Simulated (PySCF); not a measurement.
**C6H15Al: electronic structure in real space**

Aim: take C6H15Al and localise its valence orbitals, compute its lowest excited states, analyse its density (charges, bond critical points, surface potential) and measure its response to a uniform field.

Computed with PySCF 2.14.0. Level: levels as typed in each script, gas phase, geometry from GFN2-xTB.

1 further run of the same task is left out (it didn't finish).

## 1. Where the work starts

22 atoms, charge 0, spin multiplicity 1.

Bond lengths: C1–C2 1.537 Å, C1–H8 1.091 Å, C1–H9 1.090 Å, C1–H10 1.090 Å, C2–Al3 2.011 Å, C2–H11 1.101 Å, C2–H12 1.100 Å, Al3–C4 2.011 Å, Al3–C6 2.010 Å, C4–C5 1.540 Å, C4–H13 1.100 Å, C4–H14 1.101 Å, C5–H15 1.089 Å, C5–H16 1.090 Å, C5–H17 1.091 Å, C6–C7 1.538 Å, C6–H18 1.100 Å, C6–H19 1.100 Å and more. Angles: C2–C1–H8 111.5°, C2–C1–H9 110.6°, C2–C1–H10 110.7°, H8–C1–H9 108.1°, H8–C1–H10 108.1°, H9–C1–H10 107.7°, C1–C2–Al3 113.2°, C1–C2–H11 108.9°, C1–C2–H12 108.4°, Al3–C2–H11 110.0°, Al3–C2–H12 111.5°, H11–C2–H12 104.5°, C2–Al3–C4 120.9°, C2–Al3–C6 119.0°, C4–Al3–C6 120.1°, Al3–C4–C5 113.5°, Al3–C4–H13 111.4°, Al3–C4–H14 110.7° and more.

As a file:

```xyz
22

C     2.9739    0.5250    0.0441
C     1.7057    1.2918   -0.3638
Al    0.0091    0.3605    0.1817
C     0.0173   -1.5841    0.6944
C    -0.0563   -2.5369   -0.5137
C    -1.7188    1.3874    0.1490
C    -2.9315    0.5152   -0.2160
H     3.8767    1.0372   -0.2916
H     3.0268    0.4195    1.1273
H     2.9733   -0.4759   -0.3863
H     1.7413    2.2991    0.0782
H     1.7393    1.4662   -1.4492
H     0.9173   -1.8427    1.2724
H    -0.8281   -1.8152    1.3606
H    -0.9660   -2.3620   -1.0871
H     0.7907   -2.3795   -1.1807
H    -0.0495   -3.5814   -0.1984
H    -1.9210    1.8637    1.1200
H    -1.6537    2.2230   -0.5637
H    -2.8284    0.1186   -1.2256
H    -3.8621    1.0823   -0.1676
H    -3.0162   -0.3303    0.4658
```

## 2. Localised orbitals (PBE0/6-311g**)

Contents of input.py:

```python
import numpy as np
from pyscf import gto, scf, dft, lo
from pyscf.data.elements import chemcore

def solve(mol, dm0=None, hcore=None):
    mf = (dft.UKS if mol.spin else dft.RKS)(mol, xc='pbe0')
    mf.grids.level = 3
    mf = mf.density_fit(auxbasis='def2-universal-jkfit')
    mf.conv_tol, mf.max_cycle = 1e-8, 80
    if hcore is not None:
        mf.get_hcore = lambda *args: hcore
    mf.kernel(dm0)
    if not mf.converged:
        mf = mf.newton().run(mf.mo_coeff, mf.mo_occ, max_cycle=30)
    assert mf.converged, 'SCF not converged'
    return mf

mol = gto.M(atom='''
C      2.97387     0.52504     0.04411
C      1.70569     1.29180    -0.36375
Al     0.00909     0.36055     0.18167
C      0.01730    -1.58412     0.69438
C     -0.05634    -2.53689    -0.51373
C     -1.71881     1.38738     0.14905
C     -2.93146     0.51519    -0.21605
H      3.87666     1.03721    -0.29158
H      3.02679     0.41947     1.12734
H      2.97331    -0.47593    -0.38626
H      1.74132     2.29907     0.07816
H      1.73930     1.46620    -1.44921
H      0.91727    -1.84267     1.27240
H     -0.82812    -1.81519     1.36057
H     -0.96600    -2.36204    -1.08711
H      0.79066    -2.37948    -1.18073
H     -0.04955    -3.58136    -0.19837
H     -1.92097     1.86368     1.12000
H     -1.65374     2.22298    -0.56369
H     -2.82843     0.11860    -1.22558
H     -3.86206     1.08228    -0.16763
H     -3.01616    -0.33033     0.46580
''', basis='6-311g**', charge=0, spin=0, verbose=4)
mf = solve(mol)
occ_all = mf.mo_coeff[:, mf.mo_occ > 0]
occ = occ_all[:, chemcore(mol):]
pm = lo.PM(mol, occ, pop_method='meta_lowdin')
loc = pm.kernel()
for _ in range(5):
    new, stable = pm.stability_jacobi(return_status=True)
    if stable:
        break
    loc = pm.kernel(new)
fock, s = mf.get_fock(), mf.get_ovlp()
ortho = lo.orth_ao(mol, 'meta_lowdin')
labels = mol.ao_labels(fmt=None)
vir = loc[:, :0]
both = np.hstack([loc, vir])
p = (ortho.T @ s @ both) ** 2
pop = np.array([p[[l[0] == a for l in labels]].sum(0) for a in range(mol.natm)])
spd = np.array([[p[[l[0] == a and l[2][-1] == k for l in labels]].sum(0) for k in 'spd'] for a in range(mol.natm)])
eps = np.einsum('pi,pq,qi->i', both, fock, both)
for i in np.argsort(eps):
    top = np.argsort(-pop[:, i])[:3]
    print('%3d %s %9.4f Eh ' % (i + 1, 'occ' if i < loc.shape[1] else 'vir', eps[i]), '  '.join('%s%d %.3f' % (mol.atom_symbol(a), a + 1, pop[a, i]) for a in top))
np.savez('result.npz', c=both, nocc=loc.shape[1], pop=pop, spd=spd, eps=eps, e=mf.e_tot)
```

Run with:

```bash
> OMP_NUM_THREADS=1 python input.py
```

The log of the run:

```text
[ENV] PYSCF_TMPDIR <dir>
[ENV] PYSCF_MAX_MEMORY 1650
[INPUT] verbose = 4
[INPUT] num. atoms = 22
[INPUT] num. electrons = 64
[INPUT] charge = 0
[INPUT] spin (= nelec alpha-beta = 2S) = 0
[INPUT] symmetry False subgroup None
[INPUT] Mole.unit = angstrom
[INPUT] Symbol           X                Y                Z      unit          X                Y                Z       unit  Magmom
[INPUT]  1 C      2.973870000000   0.525040000000   0.044110000000 AA    5.619799830060   0.992181804442   0.083355819355 Bohr   0.0
[INPUT]  2 C      1.705690000000   1.291800000000  -0.363750000000 AA    3.223286953409   2.441148207713  -0.687387877811 Bohr   0.0
[INPUT]  3 Al     0.009090000000   0.360550000000   0.181670000000 AA    0.017177610472   0.681340754212   0.343306545050 Bohr   0.0
[INPUT]  4 C      0.017300000000  -1.584120000000   0.694380000000 AA    0.032692261955  -2.993552948446   1.312188026375 Bohr   0.0
[INPUT]  5 C     -0.056340000000  -2.536890000000  -0.513730000000 AA   -0.106467169858  -4.794027308148  -0.970809001973 Bohr   0.0
[INPUT]  6 C     -1.718810000000   1.387380000000   0.149050000000 AA   -3.248080160164   2.621768230699   0.281663678866 Bohr   0.0
[INPUT]  7 C     -2.931460000000   0.515190000000  -0.216050000000 AA   -5.539656545117   0.973568002115  -0.408275329212 Bohr   0.0
[INPUT]  8 H      3.876660000000   1.037210000000  -0.291580000000 AA    7.325825678056   1.960042833660  -0.551006343401 Bohr   0.0
[INPUT]  9 H      3.026790000000   0.419470000000   1.127340000000 AA    5.719804136572   0.792683417471   2.130363849267 Bohr   0.0
[INPUT] 10 H      2.973310000000  -0.475930000000  -0.386260000000 AA    5.618741583431  -0.899377354464  -0.729925612875 Bohr   0.0
[INPUT] 11 H      1.741320000000   2.299070000000   0.078160000000 AA    3.290617895228   4.344612641204   0.147700993896 Bohr   0.0
[INPUT] 12 H      1.739300000000   1.466200000000  -1.449210000000 AA    3.286800648456   2.770716443837  -2.738609996981 Bohr   0.0
[INPUT] 13 H      0.917270000000  -1.842670000000   1.272400000000 AA    1.733389082280  -3.482141637952   2.404487520897 Bohr   0.0
[INPUT] 14 H     -0.828120000000  -1.815190000000   1.360570000000 AA   -1.564919998275  -3.430211964049   2.571104673299 Bohr   0.0
[INPUT] 15 H     -0.966000000000  -2.362040000000  -1.087110000000 AA   -1.825475436330  -4.463608695268  -2.054340167276 Bohr   0.0
[INPUT] 16 H      0.790660000000  -2.379480000000  -1.180730000000 AA    1.494130857649  -4.496565518880  -2.231256327058 Bohr   0.0
[INPUT] 17 H     -0.049550000000  -3.581360000000  -0.198370000000 AA   -0.093635929472  -6.767789553472  -0.374864971330 Bohr   0.0
[INPUT] 18 H     -1.920970000000   1.863680000000   1.120000000000 AA   -3.630107193506   3.521844783829   2.116493259513 Bohr   0.0
[INPUT] 19 H     -1.653740000000   2.222980000000  -0.563690000000 AA   -3.125115681238   4.200823380386  -1.065219719156 Bohr   0.0
[INPUT] 20 H     -2.828430000000   0.118600000000  -1.225580000000 AA   -5.344958062504   0.224121518373  -2.316010543744 Bohr   0.0
[INPUT] 21 H     -3.862060000000   1.082280000000  -0.167630000000 AA   -7.298235676638   2.045212790094  -0.316774790261 Bohr   0.0
[INPUT] 22 H     -3.016160000000  -0.330330000000   0.465800000000 AA   -5.699716347868  -0.624233230728   0.880234428822 Bohr   0.0

nuclear repulsion = 353.765226807773
number of shells = 120
number of NR pGTOs = 351
number of NR cGTOs = 224
basis = 6-311g**
ecp = {}

******** <class 'pyscf.df.df_jk.DFRKS'> ********
method = DFRKS
initial guess = minao
damping factor = 0
level_shift factor = 0
DIIS = <class 'pyscf.scf.diis.CDIIS'>
diis_start_cycle = 1
diis_space = 8
diis_damp = 0
SCF conv_tol = 1e-08
SCF conv_tol_grad = None
SCF max_cycles = 80
direct_scf = False
XC library pyscf.dft.libxc version 7.0.0
    S. Lehtola, C. Steigemann, M. J.T. Oliveira, and M. A.L. Marques.,  SoftwareX 7, 1–5 (2018)
XC functionals = pbe0
    C. Adamo and V. Barone.,  J. Chem. Phys. 110, 6158 (1999)
    M. Ernzerhof and G. E. Scuseria.,  J. Chem. Phys. 110, 5029 (1999)
radial grids:
    Treutler-Ahlrichs [JCP 102, 346 (1995); DOI:10.1063/1.469408] (M4) radial grids

becke partition: Becke, JCP 88, 2547 (1988); DOI:10.1063/1.454033
pruning grids: <function nwchem_prune at 0x7e2ba8e5f600>
grids dens level: 3
symmetrized grids: False
atomic radii adjust function: <function treutler_atomic_radii_adjust at 0x7e2ba8e5fba0>
small_rho_cutoff = 0
Set gradient conv threshold to 0.0001
Initial guess from minao.
tot grids = 251008
******** <class 'pyscf.df.df.DF'> ********
auxbasis = def2-universal-jkfit
init E= -479.765046615489
  HOMO = -0.306052161892643  LUMO = -0.0724029203676097  gap/eV = 6.35792
cycle= 1 E= -479.646743608111  delta_E= 0.118  |g|= 0.615  |ddm|= 3.29
  HOMO = -0.183186036330474  LUMO = -0.00662652133855404  gap/eV = 4.80443
cycle= 2 E= -479.611224686559  delta_E= 0.0355  |g|= 0.724  |ddm|= 1.02
  HOMO = -0.252649587730466  LUMO = -0.027365719560145  gap/eV = 6.13029
cycle= 3 E= -479.749049648061  delta_E= -0.138  |g|= 0.0278  |ddm|= 0.55
  HOMO = -0.253244610320869  LUMO = -0.025905469026697  gap/eV = 6.18621
cycle= 4 E= -479.749210605588  delta_E= -0.000161  |g|= 0.0104  |ddm|= 0.0344
  HOMO = -0.252876799921825  LUMO = -0.0262413406207849  gap/eV = 6.16706
cycle= 5 E= -479.749233632756  delta_E= -2.3e-05  |g|= 0.0044  |ddm|= 0.0127
  HOMO = -0.253117574401177  LUMO = -0.0261521506220286  gap/eV = 6.17604
cycle= 6 E= -479.749238656514  delta_E= -5.02e-06  |g|= 0.000768  |ddm|= 0.00392
  HOMO = -0.253049413744342  LUMO = -0.0261238180937434  gap/eV = 6.17496
cycle= 7 E= -479.749238799944  delta_E= -1.43e-07  |g|= 0.000221  |ddm|= 0.000822
  HOMO = -0.253067877182316  LUMO = -0.0261359658711706  gap/eV = 6.17513
cycle= 8 E= -479.749238813197  delta_E= -1.33e-08  |g|= 3.68e-05  |ddm|= 0.000242
  HOMO = -0.253065445433381  LUMO = -0.0261336354875964  gap/eV = 6.17513
cycle= 9 E= -479.749238813524  delta_E= -3.27e-10  |g|= 1.15e-05  |ddm|= 3.61e-05
  HOMO = -0.253064756935607  LUMO = -0.026132565806733  gap/eV = 6.17514
Extra cycle  E= -479.74923881352  delta_E= 3.64e-12  |g|= 1.28e-05  |ddm|= 1.76e-05
converged SCF energy = -479.74923881352

******** <class 'pyscf.lo.pipek.PipekMezey'> ********
conv_tol = 1e-06
conv_tol_grad = None
max_cycle = 100
max_stepsize = 0.05
max_iters = 20
kf_interval = 5
kf_trust_region = 5
ah_start_tol = 1000000000.0
ah_start_cycle = 1
ah_level_shift = 0
ah_conv_tol = 1e-12
ah_lindep = 1e-14
ah_max_cycle = 40
ah_trust_region = 3
init_guess = atomic
algorithm = ciah
pop_method = meta_lowdin
exponent = 2
Set conv_tol_grad to 0.000316228
Init f(x)= 8.0696608025199  |g|= 1.29674
macro= 1  f(x)= 9.6049855347068  delta_f= 1.53532  |g|= 1.0566  4 KF 20 Hx
macro= 2  f(x)= 10.071311609209  delta_f= 0.466326  |g|= 0.85365  3 KF 20 Hx
macro= 3  f(x)= 10.325339634605  delta_f= 0.254028  |g|= 0.357035  3 KF 10 Hx
macro= 4  f(x)= 10.327931538621  delta_f= 0.0025919  |g|= 0.000642252  2 KF 5 Hx
macro= 5  f(x)= 10.327931538632  delta_f= 1.13136e-11  |g|= 3.38203e-05  1 KF 1 Hx
macro X = 5  f(x)= 10.327931538632  |g|= 3.38203e-05  10 intor 13 KF 56 Hx
Rotating orbital pair (6,3) by 0.25 Pi. delta_f= 0.19333282526871

******** <class 'pyscf.lo.pipek.PipekMezey'> ********
conv_tol = 1e-06
conv_tol_grad = None
max_cycle = 100
max_stepsize = 0.05
max_iters = 20
kf_interval = 5
kf_trust_region = 5
ah_start_tol = 1000000000.0
ah_start_cycle = 1
ah_level_shift = 0
ah_conv_tol = 1e-12
ah_lindep = 1e-14
ah_max_cycle = 40
ah_trust_region = 3
init_guess = atomic
algorithm = ciah
pop_method = meta_lowdin
exponent = 2
Set conv_tol_grad to 0.000316228
Init f(x)= 10.521264363901  |g|= 0.0473608
macro= 1  f(x)= 10.521576714103  delta_f= 0.00031235  |g|= 0.0473608  1 KF 3 Hx
macro= 2  f(x)= 10.521576714104  delta_f= 1.63247e-12  |g|= 3.42676e-05  1 KF 1 Hx
macro X = 2  f(x)= 10.521576714104  |g|= 3.42676e-05  4 intor 2 KF 4 Hx
PipekMezey is stable in the Jacobi stability analysis
  1 occ   -0.5070 Eh  C5 0.498  C4 0.492  Al3 0.009
  2 occ   -0.5040 Eh  C1 0.501  C2 0.493  Al3 0.005
  3 occ   -0.5040 Eh  C7 0.500  C6 0.492  Al3 0.006
 14 occ   -0.4816 Eh  C5 0.551  H15 0.444  H13 0.002
  5 occ   -0.4815 Eh  C5 0.550  H16 0.444  H14 0.002
  8 occ   -0.4786 Eh  C5 0.554  H17 0.440  Al3 0.003
  9 occ   -0.4783 Eh  C7 0.549  H20 0.445  H18 0.002
 10 occ   -0.4771 Eh  C1 0.550  H9 0.445  H12 0.002
 18 occ   -0.4764 Eh  C7 0.551  H22 0.443  H19 0.002
 13 occ   -0.4762 Eh  C1 0.551  H10 0.444  H11 0.002
 12 occ   -0.4746 Eh  C7 0.553  H21 0.441  Al3 0.003
 11 occ   -0.4740 Eh  C1 0.553  H8 0.442  Al3 0.003
 15 occ   -0.4689 Eh  C2 0.543  H12 0.439  Al3 0.012
  6 occ   -0.4681 Eh  C6 0.542  H18 0.440  Al3 0.013
  4 occ   -0.4676 Eh  C4 0.544  H13 0.441  Al3 0.009
 17 occ   -0.4674 Eh  C2 0.543  H11 0.440  Al3 0.011
  7 occ   -0.4672 Eh  C4 0.544  H14 0.441  Al3 0.008
 16 occ   -0.4656 Eh  C6 0.544  H19 0.441  Al3 0.009
 19 occ   -0.3718 Eh  C4 0.651  Al3 0.335  C5 0.003
 20 occ   -0.3689 Eh  C2 0.652  Al3 0.333  C1 0.003
 21 occ   -0.3683 Eh  C6 0.652  Al3 0.333  C7 0.003
```

Wall time 51 s (1 thread of Intel Xeon Platinum 8259CL at 2.50GHz (Skylake/Cascade Lake), shared host); peak memory 0.92 GiB.

## 3. Analysis of result.npz

Pipek–Mezey orbitals, occupied:

- σ bond C5–C4 (C5 50 %, C4 49 %; −13.8 eV)
- σ bond C1–C2 (C1 50 %, C2 49 %; −13.7 eV)
- σ bond C7–C6 (C7 50 %, C6 49 %; −13.7 eV)
- σ bond C5–H15 (C5 55 %, H15 44 %; −13.1 eV)
- σ bond C5–H16 (C5 55 %, H16 44 %; −13.1 eV)
- σ bond C5–H17 (C5 55 %, H17 44 %; −13.0 eV)
- σ bond C7–H20 (C7 55 %, H20 44 %; −13.0 eV)
- σ bond C1–H9 (C1 55 %, H9 44 %; −13.0 eV)
- σ bond C7–H22 (C7 55 %, H22 44 %; −13.0 eV)
- σ bond C1–H10 (C1 55 %, H10 44 %; −13.0 eV)
- σ bond C7–H21 (C7 55 %, H21 44 %; −12.9 eV)
- σ bond C1–H8 (C1 55 %, H8 44 %; −12.9 eV)
- σ bond C2–H12 (C2 54 %, H12 44 %; −12.8 eV)
- σ bond C6–H18 (C6 54 %, H18 44 %; −12.7 eV)
- σ bond C4–H13 (C4 54 %, H13 44 %; −12.7 eV)
- σ bond C2–H11 (C2 54 %, H11 44 %; −12.7 eV)
- σ bond C4–H14 (C4 54 %, H14 44 %; −12.7 eV)
- σ bond C6–H19 (C6 54 %, H19 44 %; −12.7 eV)
- σ bond C4–Al3 (C4 65 %, Al3 34 %; −10.1 eV)
- σ bond C2–Al3 (C2 65 %, Al3 33 %; −10.0 eV)
- σ bond C6–Al3 (C6 65 %, Al3 33 %; −10.0 eV)

(Continued in part 2 of 4.)
